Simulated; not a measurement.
# HgTe: response to strain

HgTe is deformed so: equal xy, yz and zx engineering shear strains of -3 %. What stress and forces result, by LAPW, PAW and all-electron datasets made for the crystal?

Computed with an electronic-structure code (DFT PBE, scalar-relativistic, unless a step's input says otherwise).

## (1) The structure to begin with

Symmetry: F-43m, No. 216, cubic system. The conventional cell has a = 6.447 Å, b = 6.447 Å, c = 6.447 Å, α = 90.00°, β = 90.00°, γ = 90.00°. Hg (site symmetry -43m) has 4 Te at 2.79 Å as nearest neighbours. Te (site symmetry -43m) has 4 Hg at 2.79 Å as nearest neighbours.

As a file:

```
Hg Te
1.0
     0.00000    3.22350    3.22350
     3.22350    0.00000    3.22350
     3.22350    3.22350    0.00000
Hg Te
1 1
Cartesian
  0.0000 0.0000 0.0000
  4.8353 4.8353 4.8353
```

Atoms are numbered in the order of the input: Hg1, Te2.

## (2) The deformed structure

Space group F-43m before, R3m after.

## (3) LAPW, all electrons

Input file input.yaml:

```yaml
crystal:
  lattice:
    - [-0.096705, 3.1751475, 3.1751475]
    - [3.1751475, -0.096705, 3.1751475]
    - [3.1751475, 3.1751475, -0.096705]
  atoms:
    - { symbol: Hg, position: [0.0, 0.0, 0.0] }
    - { symbol: Te, position: [0.75, 0.75, 0.75] }
kpoints:
  mp_grid: { grid: [11, 11, 11] }
  band_path:
    path:
      - [0.0, 0.0, 0.0]
      - [0.5, 0.5, 0.5]
      - [0.2579113083, 0.5, 0.7420886917]
      - [-0.2579113083, 0.2579113083, 0.5]
      - [0.0, 0.0, 0.5]
      - [0.0, 0.0, 0.0]
      - [-0.3789556542, 0.0, 0.3789556542]
      - [0.0, 0.3789556542, 0.6210443458]
      - [0.0, 0.5, 0.5]
    npoints: 5
scf:
  occupations: { method: fermi_dirac, width: 0.03 }
hamiltonian:
  xc: pbe
  pseudopotentials: { kind: all_electron, lapw: { basis_error: 0.0005 } }
output:
  forces: true
  stress: true
  eigenvalues: true
```

Started as:

```console
$ dft run input.yaml --threads 1 --pin off --max-ram 3072MiB --backend cpu --events-out ev --progress --plain --runs-dir out
```

Log, cut to the lines that bear on the results:

```text
LAPW: plane waves up to 8.896 Å⁻¹, error target 5.0e-4 eV per atom; small_component_spin mean_spin; Te in spheres of 1.340 Å, 24 of its electrons in bands, Dirac shells []; Hg in spheres of 1.368 Å, 44 of its electrons in bands, Dirac shells []
[...]
Pseudopotentials: kind: all_electron
Pseudopotential: Hg, LAPW, valence charge 44, Koelling and Harmon's equation, gaussian nucleus
Pseudopotential: Te, LAPW, valence charge 24, Koelling and Harmon's equation, gaussian nucleus
Functional definition: PBE
[...]
Crystal: 2 atoms, lattice volume = 66.945 Å³
Basis set: ecut = 301.5448938854949 eV, 827 PW (Γ), exchange–correlation at level 2
Bands: 41, of which v1, the nominal top of the filled ones, is band 34 counted from 1 (33 counted from 0)
Symmetry: 6 space group operations
Space group: R3m (ITA 160), of the structure as read, at distance tolerance 4.1e-5 Å
k-points: 146 of 1331 (time reversal used)
[...]
SCF iter   1: F=—  HF=-718714.670436 eV  |F-HF|=—  |Δ(HF+E_count)|=         —  Δρ=1.94e-2  dr2=4.60e-1  ethr=6.75e-4  ⟨swp⟩=2.2  Hψ=37339  notcnv=0
[...]
the basis was enlarged: its passes take 183.3 KiB over the memory plan, 1 of 1 planned eigensolver slots
[...]
SCF iter   9: F=-718714.455463 eV  HF=-718714.455463 eV  |F-HF|=2.56e-9  |Δ(HF+E_count)|=   9.39e-7  Δρ=4.93e-6  dr2=3.69e-8  ethr=3.53e-10  ⟨swp⟩=3.0  Hψ=18389  notcnv=0
[...]
NSCF: frozen V_eff on 41 k-points
SCF converged after 9 iterations
Free energy (F): -718714.455463 eV
[...]
E sigma→0 (E₀):  -718714.455433 eV
Entropy (-TS):   -0.000059 eV (-0.030 meV/atom)
Fermi energy:    11.075085 eV
[...]
--- Forces (eV/Å), atoms counted from 1 ---
  atom   1  Hg     0.23829753     0.23829753     0.23829753
  atom   2  Te    -0.23829774    -0.23829774    -0.23829774
[...]
--- Stress (GPa, compression-positive) ---
        4.303819       1.422772       1.422772
        1.422772       4.303819       1.422772
        1.422772       1.422772       4.303819
  P = ⅓ Tr σ = 4.3038 GPa (43.038 kbar)
--- Band table (eV; the first three rows and the last of 146) ---
[...]
```

Wall time 3.3 min (1 thread of Arm Neoverse V1, shared host); peak memory 0.81 GiB.

This run gives: pressure 4.30 GPa; gap 0.17 eV, direct at Γ; largest force 0.413 eV/Å.

## (4) PAW on the default files

Input file input.yaml:

```yaml
crystal:
  lattice:
    - [-0.096705, 3.1751475, 3.1751475]
    - [3.1751475, -0.096705, 3.1751475]
    - [3.1751475, 3.1751475, -0.096705]
  atoms:
    - { symbol: Hg, position: [0.0, 0.0, 0.0] }
    - { symbol: Te, position: [0.75, 0.75, 0.75] }
kpoints:
  mp_grid: { grid: [11, 11, 11] }
scf:
  occupations: { method: fermi_dirac, width: 0.03 }
hamiltonian:
  xc: pbe
  pseudopotentials: { kind: paw }
output:
  forces: true
  stress: true
  eigenvalues: true
  efg: { contact_densities: true }
```

Started as:

```console
$ dft run input.yaml --threads 1 --pin off --max-ram 3072MiB --backend cpu --events-out ev --progress --plain --runs-dir out
```

Log, cut to the lines that bear on the results:

```text
Te, Hg: output.efg is read without spin–orbit coupling, which moves field gradients at and beside such atoms by some per cent and up to a factor of two; PAW files take it under magnetization.noncollinear and magnetization.spin_orbit
[...]
Pseudopotentials: kind: paw
Pseudopotential: Hg, paw, valence charge 20, recommended cutoff 420 eV (normal)
Pseudopotential: Te, paw, valence charge 16, recommended cutoff 420 eV (normal)
Functional definition: PBE
[...]
Crystal: 2 atoms, lattice volume = 66.945 Å³
Basis set: ecut = 420 eV, 1327 PW (Γ), exchange–correlation on 64×64×64 points (8 copies of the dense FFT grid, shifted against one another)
Bands: 22, of which v1, the nominal top of the filled ones, is band 18 counted from 1 (17 counted from 0)
Symmetry: 6 space group operations
Space group: R3m (ITA 160), of the structure as read, at distance tolerance 4.1e-5 Å
[...]
Free energy (F): -20793.646581 eV
[...]
E sigma→0 (E₀):  -20793.646551 eV
Entropy (-TS):   -0.000059 eV (-0.030 meV/atom)
Fermi energy:    8.954396 eV
[...]
--- Forces (eV/Å), atoms counted from 1 ---
  atom   1  Hg     0.23784893     0.23784893     0.23784893
  atom   2  Te    -0.23785362    -0.23785362    -0.23785362
[...]
--- Stress (GPa, compression-positive) ---
        4.300530       1.421431       1.421431
        1.421431       4.300530       1.421431
        1.421431       1.421431       4.300530
  P = ⅓ Tr σ = 4.3005 GPa (43.005 kbar)
--- PAW observables at the nuclei: V_zz in 10²¹ V/m², potentials from the cell's mean, atoms counted from 1 ---
  atom   1  Hg V_zz =    -6.980059   η = 0.0000   by run symmetry: allowed
            electrostatic potential = -16788.771878 V   contact ρ = 14129289.079680 e/Å³
  atom   2  Te V_zz =    -0.536975   η = 0.0000   by run symmetry: allowed
            electrostatic potential = -8647.892104 V   contact ρ = 1468731.313365 e/Å³
--- Band table (eV; the first three rows and the last of 146) ---
[... band rows left out ...]
[...]
```

It took 21 s on 1 thread of Arm Neoverse V1, shared host; peak memory 0.54 GiB.

Read from it: pressure 4.30 GPa; gap on the k mesh 0.17 eV (an odd mesh misses the zone boundary); largest force 0.412 eV/Å; Vzz Hg1 -6.98 (η = 0.00), Te2 -0.54 (η = 0.00) (10²¹ V/m²).

## (5) All-electron PAW on datasets made for the crystal

Edit input.yaml of step 4 so:

```diff
@@ -14,3 +14,3 @@
   xc: pbe
-  pseudopotentials: { kind: paw }
+  pseudopotentials: { kind: all_electron, datasets: crystal }
 output:
```

Started as:

```console
$ dft run input.yaml --threads 1 --pin off --max-ram 3072MiB --backend cpu --events-out ev --progress --plain --runs-dir out
```

Log, cut to the lines that bear on the results:

```text
[...]
Te, Hg: output.efg is read without spin–orbit coupling, which moves field gradients at and beside such atoms by some per cent and up to a factor of two; PAW files take it under magnetization.noncollinear and magnetization.spin_orbit
[...]
Pseudopotentials: kind: all_electron
Pseudopotential: Hg, paw, valence charge 20, recommended cutoff 240 eV (normal), Koelling and Harmon's equation, gaussian nucleus
Pseudopotential: Te, paw, valence charge 16, recommended cutoff 240 eV (normal), Koelling and Harmon's equation, gaussian nucleus
Functional definition: PBE
[...]
Crystal: 2 atoms, lattice volume = 66.945 Å³
Basis set: ecut = 240 eV, 549 PW (Γ), exchange–correlation on 48×48×48 points (8 copies of the dense FFT grid, shifted against one another)
Bands: 13, of which v1, the nominal top of the filled ones, is band 9 counted from 1 (8 counted from 0)
Symmetry: 6 space group operations
[...]
  atom   1  Hg     0.23845054     0.23845054     0.23845054
  atom   2  Te    -0.23840025    -0.23840025    -0.23840025
[...]
--- Stress (GPa, compression-positive) ---
        4.305089       1.422971       1.422971
        1.422971       4.305089       1.422971
        1.422971       1.422971       4.305089
  P = ⅓ Tr σ = 4.3051 GPa (43.051 kbar)
  It holds what live shells' own plane waves past their cutoff add
--- PAW observables at the nuclei: V_zz in 10²¹ V/m², potentials from the cell's mean, atoms counted from 1 ---
  atom   1  Hg V_zz =    -6.887944   η = 0.0000   by run symmetry: allowed
            electrostatic potential = -16788.669155 V   contact ρ = 14120568.039486 e/Å³
  atom   2  Te V_zz =    -0.557908   η = 0.0000   by run symmetry: allowed
            electrostatic potential = -8647.866718 V   contact ρ = 1468572.509190 e/Å³
--- Band table (eV; the first three rows and the last of 146) ---
  k-point 0: bands = ["-1.0594", "3.5431", "3.6116", "3.6116", "4.1318", "4.1318", "10.2441", "10.9544", "10.9544", "11.1250", "15.0663"]
[...]
```

Run time: 24 s. Hardware: 1 thread of Arm Neoverse V1, shared host; peak memory 0.74 GiB.

This run gives: pressure 4.31 GPa; gap on the k mesh 0.17 eV (an odd mesh misses the zone boundary); largest force 0.413 eV/Å; Vzz Hg1 -6.89 (η = 0.00), Te2 -0.56 (η = 0.00) (10²¹ V/m²).

## (6) Stress and forces compared

Stress (GPa, compression positive):

| method | xx | yy | zz | yz | xz | xy |
| --- | --- | --- | --- | --- | --- | --- |
| LAPW | 4.30 | 4.30 | 4.30 | 1.42 | 1.42 | 1.42 |
| PAW | 4.30 | 4.30 | 4.30 | 1.42 | 1.42 | 1.42 |
| crystal datasets | 4.31 | 4.31 | 4.31 | 1.42 | 1.42 | 1.42 |

Forces (eV/Å):

| atom | LAPW x | LAPW y | LAPW z | PAW x | PAW y | PAW z | crystal datasets x | crystal datasets y | crystal datasets z |
| --- | --- | --- | --- | --- | --- | --- | --- | --- | --- |
| Hg1 | 0.238 | 0.238 | 0.238 | 0.238 | 0.238 | 0.238 | 0.238 | 0.238 | 0.238 |
| Te2 | -0.238 | -0.238 | -0.238 | -0.238 | -0.238 | -0.238 | -0.238 | -0.238 | -0.238 |

| method | pressure (GPa) | gap on the k mesh (eV) | largest force (eV/Å) | Vzz Hg1 (10²¹ V/m²) | Vzz Te2 (10²¹ V/m²) | SCF cycles, all passes |
| --- | --- | --- | --- | --- | --- | --- |
| LAPW | 4.30 | 0.17 | 0.413 | – | – | 9 |
| PAW | 4.30 | 0.17 | 0.412 | -6.98 | -0.54 | 6 |
| crystal datasets | 4.31 | 0.17 | 0.413 | -6.89 | -0.56 | 8 |

## (7) Outcome

| quantity | value |
| --- | --- |
| pressure | LAPW 4.30, PAW 4.30, crystal datasets 4.31 GPa |
| largest shear or deviatoric stress (LAPW) | 1.42 GPa |

The largest part of the stress beyond the pressure is 1.42 GPa in size; the atoms are carried along and not relaxed. No run of the undeformed cell stands beside it, so the pressure holds what the given cell had before the change. PAW: stress within 0.01 GPa of LAPW, forces within 1 meV/Å. Crystal datasets: stress within 0.01 GPa of LAPW, forces within 1 meV/Å. Spin-orbit coupling is left out, though the cell holds Hg; in elements this heavy it can shift bands and gaps by tenths of an eV.
